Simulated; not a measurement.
# SbAs: a listed cell, distorted in several ways

How do energy, forces, pressure and gap of SbAs change under moves of single atoms, further strains and shifts, swapped elements, distortions that keep the symmetry? Each case is one self-consistent run.

Program: an electronic-structure code. Level of theory: DFT PBE, scalar-relativistic, plane waves, PAW. These are calculated values, not measurements.

2 further runs of the same task are left out: 1 that didn't finish, 1 set aside as unsound or not needed.

### Step 1. The starting structure

The structure is trigonal, space group R-3m (No. 166). The conventional cell has a = 4.025 Å, b = 4.025 Å, c = 10.837 Å, α = 90.00°, β = 90.00°, γ = 120.00°. Sb (site symmetry -3m) is surrounded by 6 As at 2.94 Å. As (site symmetry -3m) has 6 Sb at 2.94 Å as nearest neighbours.

Structure file:

```
CELL_PARAMETERS angstrom
2.01275 1.16206 3.61233
-2.01275 1.16206 3.61233
0.00000 -2.32412 3.61233
ATOMIC_POSITIONS crystal
Sb 0.50000 0.50000 0.50000
As 0.00000 0.00000 0.00000
```

The structure comes from the Crystallography Open Database.

### Step 2. A change within a subgroup

What differs from the listed cell: strain xx, yy, zz, yz, xz, xy = +3.1, +4.5, -5.2, +0.3, +0.5, -1.2 %.

File input.yaml:

```yaml
crystal:
  lattice:
    - [2.0787717925, 1.2001617925, 3.4374208194]
    - [-2.0718383976, 1.2484677652, 3.4180179203]
    - [0.0453008969, -2.4185027256, 3.4180277803]
  atoms:
    - { symbol: Sb, position: [0.5, 0.5, 0.5] }
    - { symbol: As, position: [0.0, 0.0, 0.0] }
basis:
  ecutwfc: 420
kpoints:
  mp_grid: { grid: [12, 12, 12] }
hamiltonian:
  xc: pbe
scf:
  occupations: { method: gaussian, width: 0.1 }
output:
  forces: true
  stress: true
  eigenvalues: true
```

Command:

```sh
> dft run input.yaml --threads 1 --pin off --max-ram 1331MiB --backend cpu --events-out ev --progress --plain --runs-dir out
```

The log of the run:

```text
Warning: 2 symmetry operations that the atoms keep within the bar at which the run's group was sought (crystal.symmetry.tolerance 1.0e-5, or twice it) were not taken beside the 2 unitary ones that the detection took (of a slab, those that keep its plane). If the more symmetric cell is meant, write the vectors of crystal.lattice to more decimals, or, with the positions in fractional coordinates, give it by lengths and angles (which lays the cell in the standard orientation, to which the deck's other Cartesian keys then refer), with the lengths that are meant to be equal typed equal, the angles likewise, and each angle that the symmetry fixes typed at its exact value (of a frozen-density pass: in the run whose state it reads). The detection then takes those 2 too, where the atoms keep them as a group. The lattice (crystal.lattice as typed, or as saved on a frozen-density pass laid at its state's geometry) misses each of them by more than the tolerance, the farthest off changing a squared length by the fraction 1.4e-5. The run does not impose them: its cell is that one, or, where this deck is also told that its lattice was moved onto its group, that cell laid onto the operations that were taken. If the cell is strained on purpose, what lies past the tolerance is rightly left out.
Warning: RAYON_NUM_THREADS=1 ignored (pool sized by the plan → 1); use --threads N
Engine: dft, x86_64-unknown-linux-gnu
Pseudopotentials: kind: paw
Pseudopotential: Sb, paw, valence charge 15, recommended cutoff 420 eV (normal), Sb.paw
Pseudopotential: As, paw, valence charge 15, recommended cutoff 420 eV (normal), As.paw
Functional definition: PBE
  parameter kappa = 0.804
  parameter beta = 0.06672455060314922
  exchange = pbe_x(kappa = kappa, mu = beta*pi^2/3)
  correlation = pbe_c(beta = beta)
Crystal: 2 atoms, lattice volume = 51.769 Å³
Basis set: ecut = 420 eV, 975 PW (Γ), exchange–correlation on 60×60×60 points (8 copies of the dense FFT grid, shifted against one another)
Bands: 19, of which v1, the nominal top of the filled ones, is band 15 counted from 1 (14 counted from 0)
Symmetry: 2 space group operations
k-points: 868 of 1728
Non-local potential: Sb, projectors of the file, l = 0: 2, l = 1: 2, l = 2: 2, l = 3: 2
Non-local potential: As, projectors of the file, l = 0: 2, l = 1: 2, l = 2: 3, l = 3: 1
PAW form: soft (Blöchl's): semilocal exchange-correlation on the pseudo side does not see the compensation charge
PAW one-centre angular grid: Sb, 590 points (default); XC on 64 Gauss nodes
PAW one-centre angular grid: As, 590 points (default); XC on 64 Gauss nodes
Initial density: superposition of atomic densities (neutral atoms: chi_scale 0, normalization atom), corrected by the library's trained network
Initial wavefunctions: pseudopotential atomic-orbital guess
Functional: x = pbe(κ = 0.804, μ = 0.2195149727645171), c = pbe(β = 0.06672455060314922)
SCF iter   1: F=—  HF=-11340.497879 eV  |F-HF|=—  |Δ(HF+E_count)|=         —  Δρ=7.50e-4  dr2=3.85e-4  ethr=1.77e-3  ⟨swp⟩=5.7  Hψ=80434  notcnv=0
preconditioner: auto → Kerker (q_TF=auto, 2.491 Å⁻¹)  [metal: Δε(μ)=0.019 eV  Ē_g=9.112 eV  σ=0.100 eV  W_gap=0.10  n_scr=14 (ndim 8)  ℏωp=16.3 eV  f_vac=0.003  D(μ)=0.83/eV (n_scr^D=0)]
SCF iter   2: F=—  HF=-11340.496828 eV  |F-HF|=—  |Δ(HF+E_count)|=   1.05e-3  Δρ=3.50e-4  dr2=4.55e-5  ethr=1.28e-6  ⟨swp⟩=2.5  Hψ=36519  notcnv=0
SCF iter   3: F=—  HF=-11340.496889 eV  |F-HF|=—  |Δ(HF+E_count)|=   6.12e-5  Δρ=1.66e-4  dr2=7.13e-6  ethr=1.52e-7  ⟨swp⟩=2.0  Hψ=29534  notcnv=0
SCF iter   4: F=—  HF=-11340.496905 eV  |F-HF|=—  |Δ(HF+E_count)|=   1.60e-5  Δρ=7.72e-5  dr2=1.95e-6  ethr=2.38e-8  ⟨swp⟩=2.0  Hψ=29536  notcnv=0
SCF iter   5: F=—  HF=-11340.496909 eV  |F-HF|=—  |Δ(HF+E_count)|=   3.60e-6  Δρ=2.07e-5  dr2=3.08e-7  ethr=6.50e-9  ⟨swp⟩=2.0  Hψ=21491  notcnv=0
SCF iter   6: F=-11340.496909 eV  HF=-11340.496909 eV  |F-HF|=2.86e-9  |Δ(HF+E_count)|=   1.54e-7  Δρ=7.74e-6  dr2=4.84e-8  ethr=3.33e-10  ⟨swp⟩=5.4  Hψ=64078  notcnv=0
SCF 1 converged in 6 iterations: F = -11340.496909 eV  dr2 = 4.84e-8
SCF converged after 6 iterations
Free energy (F): -11340.496909 eV
Harris-Foulkes:  -11340.496909 eV  (|F-HF|=2.86e-9)
Internal energy: -11340.492803 eV  (E = F + TS)
E sigma→0 (E₀):  -11340.494856 eV
Entropy (-TS):   -0.004106 eV (-2.053 meV/atom)
Fermi energy:    10.026077 eV
--- Per-component energies (eV) ---
  E_band       = -404.060351
  E_kinetic    = 307.688891
  E_local      = -3243.331631  (includes V_loc(G=0)·N_el)
  E_nonlocal   = -309.167402
  E_hartree    = 1637.859307
  E_xc         = -217.051258
  E_vxc        = -174.628530  (∫ρ·V_xc dr)
  E_paw        = -6409.325953  (= ΣΔE_a)
  E_vpaw       = -260.351309  (= ΣTr[D̂ρ^β])
  E_aug_tail   = 0.000006  (compensation charges beyond the density's cutoff)
  E_ewald      = -3107.164763
  E_smearing   = -0.004106  (= −TS)
  E_closure    = -0.000000  (closes the sum)
  Σ components = -11340.496909   (vs F -11340.496909, Δ=0.00e0)
--- Forces (eV/Å), atoms counted from 1 ---
  atom   1  Sb     0.00000000     0.00000000     0.00000000
  atom   2  As     0.00000000     0.00000000     0.00000000
  max |Σ_I F_I| component: 0.00e0 eV/Å
--- Stress (GPa, compression-positive) ---
       -1.462512       0.937757      -0.876954
        0.937757      -2.544808      -0.505955
       -0.876954      -0.505955      -2.121934
  P = ⅓ Tr σ = -2.0431 GPa (-20.431 kbar)
--- Band table (eV; the first three rows and the last of 868) ---
  k-point 0: bands = ["-25.6514", "-25.6481", "-25.6458", "-25.6458", "-25.6430", "-19.2595", "-19.2590", "-19.2581", "-19.2556", "-19.2532", "-3.2248", "4.8128", "8.1036", "8.3896", "8.5131", "13.3374", "13.3860", "13.9891", "15.3401"]
  k-point 1: bands = ["-25.6514", "-25.6481", "-25.6458", "-25.6457", "-25.6430", "-19.2592", "-19.2589", "-19.2583", "-19.2554", "-19.2533", "-3.1469", "4.4709", "8.1760", "8.5151", "8.5407", "12.9902", "13.0715", "13.6148", "15.3464"]
  k-point 2: bands = ["-25.6513", "-25.6480", "-25.6457", "-25.6456", "-25.6429", "-19.2592", "-19.2587", "-19.2582", "-19.2548", "-19.2534", "-2.9144", "3.6573", "8.2811", "8.5479", "8.8942", "12.2440", "12.3731", "12.8429", "15.4435"]
  k-point 867: bands = ["-25.6509", "-25.6472", "-25.6456", "-25.6455", "-25.6424", "-19.2615", "-19.2586", "-19.2574", "-19.2517", "-19.2516", "-0.9759", "0.1540", "9.0888", "9.1829", "9.7090", "9.7798", "10.0524", "10.6172", "18.8954"]
```

Run time: 21 s. Hardware: 1 thread of an x86-64 CPU, shared host; peak memory 0.91 GiB.

### Step 3. Changed: same input

input.yaml: that of step 2 with these lines changed.

```diff
@@ -18,3 +18,3 @@
   forces: true
+  eigenvalues: true
   stress: true
-  eigenvalues: true
```

Command:

```sh
> dft run input.yaml --threads 1 --pin off --max-ram 1331MiB --backend cpu --events-out ev --progress --plain --runs-dir out
```

The log of the run:

```text
Warning: 2 symmetry operations that the atoms keep within the bar at which the run's group was sought (crystal.symmetry.tolerance 1.0e-5, or twice it) were not taken beside the 2 unitary ones that the detection took (of a slab, those that keep its plane). If the more symmetric cell is meant, write the vectors of crystal.lattice to more decimals, or, with the positions in fractional coordinates, give it by lengths and angles (which lays the cell in the standard orientation, to which the deck's other Cartesian keys then refer), with the lengths that are meant to be equal typed equal, the angles likewise, and each angle that the symmetry fixes typed at its exact value (of a frozen-density pass: in the run whose state it reads). The detection then takes those 2 too, where the atoms keep them as a group. The lattice (crystal.lattice as typed, or as saved on a frozen-density pass laid at its state's geometry) misses each of them by more than the tolerance, the farthest off changing a squared length by the fraction 1.4e-5. The run does not impose them: its cell is that one, or, where this deck is also told that its lattice was moved onto its group, that cell laid onto the operations that were taken. If the cell is strained on purpose, what lies past the tolerance is rightly left out.
Warning: RAYON_NUM_THREADS=1 ignored (pool sized by the plan → 1); use --threads N
[... 9 set-up lines as earlier in the session ...]
Crystal: 2 atoms, lattice volume = 51.769 Å³
Basis set: ecut = 420 eV, 975 PW (Γ), exchange–correlation on 60×60×60 points (8 copies of the dense FFT grid, shifted against one another)
Bands: 19, of which v1, the nominal top of the filled ones, is band 15 counted from 1 (14 counted from 0)
[... 1 set-up line as earlier in the session ...]
k-points: 868 of 1728
[... 8 set-up lines as earlier in the session ...]
SCF iter   1: F=—  HF=-11340.497879 eV  |F-HF|=—  |Δ(HF+E_count)|=         —  Δρ=7.50e-4  dr2=3.85e-4  ethr=1.77e-3  ⟨swp⟩=5.7  Hψ=80434  notcnv=0
preconditioner: auto → Kerker (q_TF=auto, 2.491 Å⁻¹)  [metal: Δε(μ)=0.019 eV  Ē_g=9.112 eV  σ=0.100 eV  W_gap=0.10  n_scr=14 (ndim 8)  ℏωp=16.3 eV  f_vac=0.003  D(μ)=0.83/eV (n_scr^D=0)]
SCF iter   2: F=—  HF=-11340.496828 eV  |F-HF|=—  |Δ(HF+E_count)|=   1.05e-3  Δρ=3.50e-4  dr2=4.55e-5  ethr=1.28e-6  ⟨swp⟩=2.5  Hψ=36519  notcnv=0
SCF iter   3: F=—  HF=-11340.496889 eV  |F-HF|=—  |Δ(HF+E_count)|=   6.12e-5  Δρ=1.66e-4  dr2=7.13e-6  ethr=1.52e-7  ⟨swp⟩=2.0  Hψ=29534  notcnv=0
SCF iter   4: F=—  HF=-11340.496905 eV  |F-HF|=—  |Δ(HF+E_count)|=   1.60e-5  Δρ=7.72e-5  dr2=1.95e-6  ethr=2.38e-8  ⟨swp⟩=2.0  Hψ=29536  notcnv=0
SCF iter   5: F=—  HF=-11340.496909 eV  |F-HF|=—  |Δ(HF+E_count)|=   3.60e-6  Δρ=2.07e-5  dr2=3.08e-7  ethr=6.50e-9  ⟨swp⟩=2.0  Hψ=21491  notcnv=0
SCF iter   6: F=-11340.496909 eV  HF=-11340.496909 eV  |F-HF|=2.86e-9  |Δ(HF+E_count)|=   1.54e-7  Δρ=7.74e-6  dr2=4.84e-8  ethr=3.33e-10  ⟨swp⟩=5.4  Hψ=64078  notcnv=0
SCF 1 converged in 6 iterations: F = -11340.496909 eV  dr2 = 4.84e-8
SCF converged after 6 iterations
Free energy (F): -11340.496909 eV
Harris-Foulkes:  -11340.496909 eV  (|F-HF|=2.86e-9)
Internal energy: -11340.492803 eV  (E = F + TS)
E sigma→0 (E₀):  -11340.494856 eV
Entropy (-TS):   -0.004106 eV (-2.053 meV/atom)
Fermi energy:    10.026077 eV
--- Per-component energies (eV) ---
  E_band       = -404.060351
  E_kinetic    = 307.688891
  E_local      = -3243.331631  (includes V_loc(G=0)·N_el)
  E_nonlocal   = -309.167402
  E_hartree    = 1637.859307
  E_xc         = -217.051258
  E_vxc        = -174.628530  (∫ρ·V_xc dr)
  E_paw        = -6409.325953  (= ΣΔE_a)
  E_vpaw       = -260.351309  (= ΣTr[D̂ρ^β])
  E_aug_tail   = 0.000006  (compensation charges beyond the density's cutoff)
  E_ewald      = -3107.164763
  E_smearing   = -0.004106  (= −TS)
  E_closure    = -0.000000  (closes the sum)
  Σ components = -11340.496909   (vs F -11340.496909, Δ=0.00e0)
--- Forces (eV/Å), atoms counted from 1 ---
  atom   1  Sb     0.00000000     0.00000000     0.00000000
  atom   2  As     0.00000000     0.00000000     0.00000000
  max |Σ_I F_I| component: 0.00e0 eV/Å
--- Stress (GPa, compression-positive) ---
       -1.462512       0.937757      -0.876954
        0.937757      -2.544808      -0.505955
       -0.876954      -0.505955      -2.121934
  P = ⅓ Tr σ = -2.0431 GPa (-20.431 kbar)
--- Band table (eV; the first three rows and the last of 868) ---
  k-point 0: bands = ["-25.6514", "-25.6481", "-25.6458", "-25.6458", "-25.6430", "-19.2595", "-19.2590", "-19.2581", "-19.2556", "-19.2532", "-3.2248", "4.8128", "8.1036", "8.3896", "8.5131", "13.3374", "13.3860", "13.9891", "15.3401"]
  k-point 1: bands = ["-25.6514", "-25.6481", "-25.6458", "-25.6457", "-25.6430", "-19.2592", "-19.2589", "-19.2583", "-19.2554", "-19.2533", "-3.1469", "4.4709", "8.1760", "8.5151", "8.5407", "12.9902", "13.0715", "13.6148", "15.3464"]
  k-point 2: bands = ["-25.6513", "-25.6480", "-25.6457", "-25.6456", "-25.6429", "-19.2592", "-19.2587", "-19.2582", "-19.2548", "-19.2534", "-2.9144", "3.6573", "8.2811", "8.5479", "8.8942", "12.2440", "12.3731", "12.8429", "15.4435"]
  k-point 867: bands = ["-25.6509", "-25.6472", "-25.6456", "-25.6455", "-25.6424", "-19.2615", "-19.2586", "-19.2574", "-19.2517", "-19.2516", "-0.9759", "0.1540", "9.0888", "9.1829", "9.7090", "9.7798", "10.0524", "10.6172", "18.8954"]
```

Run time: 20 s. Hardware: 1 thread of an x86-64 CPU, shared host; peak memory 0.94 GiB.

| run | ending | energy change | pressure (GPa) | gap (eV) | force (eV/Å) | cycles | time |
| --- | --- | --- | --- | --- | --- | --- | --- |
| step 2 | converged | 0 | -2.0 | 0.00 | 0.00 | 6 | 21 s |
| variant | converged | 0.0 meV/atom | -2.0 | 0.00 | 0.00 | 6 | 20 s |

Energy and cycle count are those of the reference, so the change (incidental keys) left the result and the number of cycles as they were.

### Step 4. Substitution of an element, cell strained: Sb → P, first probe

What differs from the listed cell: P takes all sites of Sb, and lengths are scaled by 0.926 as a first guess of the size; strain xx, yy, zz, yz, xz, xy = +0.6, +0.6, +0.6, +0.0, +0.0, +0.0 %.

File input.yaml:

```yaml
crystal:
  lattice:
    - [1.8737867132, 1.0818312633, 3.3629312085]
    - [-1.8737867132, 1.0818312633, 3.3629312085]
    - [0.0, -2.1636625266, 3.3629312085]
  atoms:
    - { symbol: P, position: [0.5, 0.5, 0.5] }
    - { symbol: As, position: [0.0, 0.0, 0.0] }
basis:
  ecutwfc: 420
kpoints:
  mp_grid: { grid: [6, 6, 6] }
hamiltonian:
  xc: pbe
scf:
  occupations: { method: gaussian, width: 0.1 }
output:
  forces: true
  stress: true
  eigenvalues: true
```

Command:

```sh
> dft run input.yaml --threads 1 --pin off --max-ram 1331MiB --backend cpu --events-out ev --progress --plain --runs-dir out
```

The log of the run:

```text
Warning: RAYON_NUM_THREADS=1 ignored (pool sized by the plan → 1); use --threads N
[... 2 set-up lines as earlier in the session ...]
Pseudopotential: P, paw, valence charge 5, recommended cutoff 420 eV (normal), P.paw
[... 6 set-up lines as earlier in the session ...]
Crystal: 2 atoms, lattice volume = 40.902 Å³
Basis set: ecut = 420 eV, 809 PW (Γ), exchange–correlation on 54×54×54 points (8 copies of the dense FFT grid, shifted against one another)
Bands: 14, of which v1, the nominal top of the filled ones, is band 10 counted from 1 (9 counted from 0)
Symmetry: 12 space group operations
Space group: R-3m (ITA 166), of the structure as read, at distance tolerance 3.4e-5 Å
k-points: 32 of 216
Non-local potential: P, projectors of the file, l = 0: 2, l = 1: 2, l = 2: 2
[... 2 set-up lines as earlier in the session ...]
PAW one-centre angular grid: P, 110 points (default); XC on 64 Gauss nodes
[... 4 set-up lines as earlier in the session ...]
SCF iter   1: F=—  HF=-5611.218096 eV  |F-HF|=—  |Δ(HF+E_count)|=         —  Δρ=2.19e-3  dr2=3.47e-3  ethr=1.77e-3  ⟨swp⟩=6.0  Hψ=2589  notcnv=0
preconditioner: auto → Kerker (q_TF=auto, 2.422 Å⁻¹)  [metal: Δε(μ)=0.014 eV  Ē_g=9.615 eV  σ=0.100 eV  W_gap=0.08  n_scr=14 (ndim 8)  ℏωp=18.4 eV  f_vac=0.000  D(μ)=1.34/eV (n_scr^D=14)]
SCF iter   2: F=—  HF=-5611.216995 eV  |F-HF|=—  |Δ(HF+E_count)|=   1.10e-3  Δρ=1.37e-3  dr2=1.44e-3  ethr=1.73e-5  ⟨swp⟩=2.0  Hψ=828  notcnv=0
SCF iter   3: F=—  HF=-5611.216854 eV  |F-HF|=—  |Δ(HF+E_count)|=   1.41e-4  Δρ=2.82e-4  dr2=4.01e-5  ethr=7.20e-6  ⟨swp⟩=2.8  Hψ=778  notcnv=0
SCF iter   4: F=—  HF=-5611.216786 eV  |F-HF|=—  |Δ(HF+E_count)|=   6.75e-5  Δρ=1.58e-4  dr2=1.20e-5  ethr=2.00e-7  ⟨swp⟩=2.0  Hψ=784  notcnv=0
SCF iter   5: F=—  HF=-5611.216789 eV  |F-HF|=—  |Δ(HF+E_count)|=   2.17e-6  Δρ=5.97e-5  dr2=1.24e-6  ethr=6.00e-8  ⟨swp⟩=2.0  Hψ=787  notcnv=0
SCF iter   6: F=—  HF=-5611.216787 eV  |F-HF|=—  |Δ(HF+E_count)|=   1.09e-6  Δρ=1.79e-5  dr2=1.20e-7  ethr=6.18e-9  ⟨swp⟩=2.0  Hψ=778  notcnv=0
SCF iter   7: F=-5611.216787 eV  HF=-5611.216787 eV  |F-HF|=2.67e-9  |Δ(HF+E_count)|=   2.79e-8  Δρ=3.25e-6  dr2=5.06e-9  ethr=5.00e-10  ⟨swp⟩=6.0  Hψ=2105  notcnv=0
SCF 1 converged in 7 iterations: F = -5611.216787 eV  dr2 = 5.06e-9
SCF converged after 7 iterations
Free energy (F): -5611.216787 eV
Harris-Foulkes:  -5611.216787 eV  (|F-HF|=2.67e-9)
Internal energy: -5611.210076 eV  (E = F + TS)
E sigma→0 (E₀):  -5611.213432 eV
Entropy (-TS):   -0.006712 eV (-3.356 meV/atom)
Fermi energy:    8.754532 eV
--- Per-component energies (eV) ---
  E_band       = -244.347631
  E_kinetic    = 167.131001
  E_local      = -1887.264608  (includes V_loc(G=0)·N_el)
  E_nonlocal   = -637.196088
  E_hartree    = 1012.258264
  E_xc         = -138.345759
  E_vxc        = -136.929880  (∫ρ·V_xc dr)
  E_paw        = -2403.812262  (= ΣΔE_a)
  E_vpaw       = 225.395669  (= ΣTr[D̂ρ^β])
  E_aug_tail   = 0.000012  (compensation charges beyond the density's cutoff)
  E_ewald      = -1723.980635
  E_smearing   = -0.006712  (= −TS)
  E_closure    = 0.000000  (closes the sum)
  Σ components = -5611.216787   (vs F -5611.216787, Δ=0.00e0)
--- Forces (eV/Å), atoms counted from 1 ---
  atom   1  P      0.00000000     0.00000000     0.00000000
  atom   2  As    -0.00000000    -0.00000000    -0.00000000
  max |Σ_I F_I| component: 4.21e-30 eV/Å
--- Stress (GPa, compression-positive) ---
       -7.283487      -0.000000       0.000000
        0.000000      -7.283487       0.000000
       -0.000000      -0.000000     -13.113776
  P = ⅓ Tr σ = -9.2269 GPa (-92.269 kbar)
--- Band table (eV; the first three rows and the last of 32) ---
  k-point 0: bands = ["-27.3928", "-27.3884", "-27.3884", "-27.3817", "-27.3817", "-5.3292", "3.7057", "6.2029", "7.4607", "7.4607", "12.3742", "12.3742", "12.9245", "13.8543"]
  k-point 1: bands = ["-27.3925", "-27.3886", "-27.3885", "-27.3817", "-27.3810", "-4.9558", "2.4942", "6.4272", "7.4385", "7.6855", "11.0942", "11.1133", "11.6586", "14.6913"]
  k-point 2: bands = ["-27.3918", "-27.3889", "-27.3886", "-27.3817", "-27.3797", "-3.8587", "0.2064", "6.7791", "7.5751", "8.2158", "9.0988", "9.3760", "10.1295", "15.8399"]
  k-point 31: bands = ["-27.3922", "-27.3877", "-27.3877", "-27.3818", "-27.3818", "-2.7797", "-2.1533", "8.4314", "8.4314", "8.6588", "8.6588", "9.6335", "9.9003", "18.5650"]
```

Wall time 1 s (1 thread of an x86-64 CPU, shared host); peak memory 0.36 GiB.

[end of part 1 of 2]
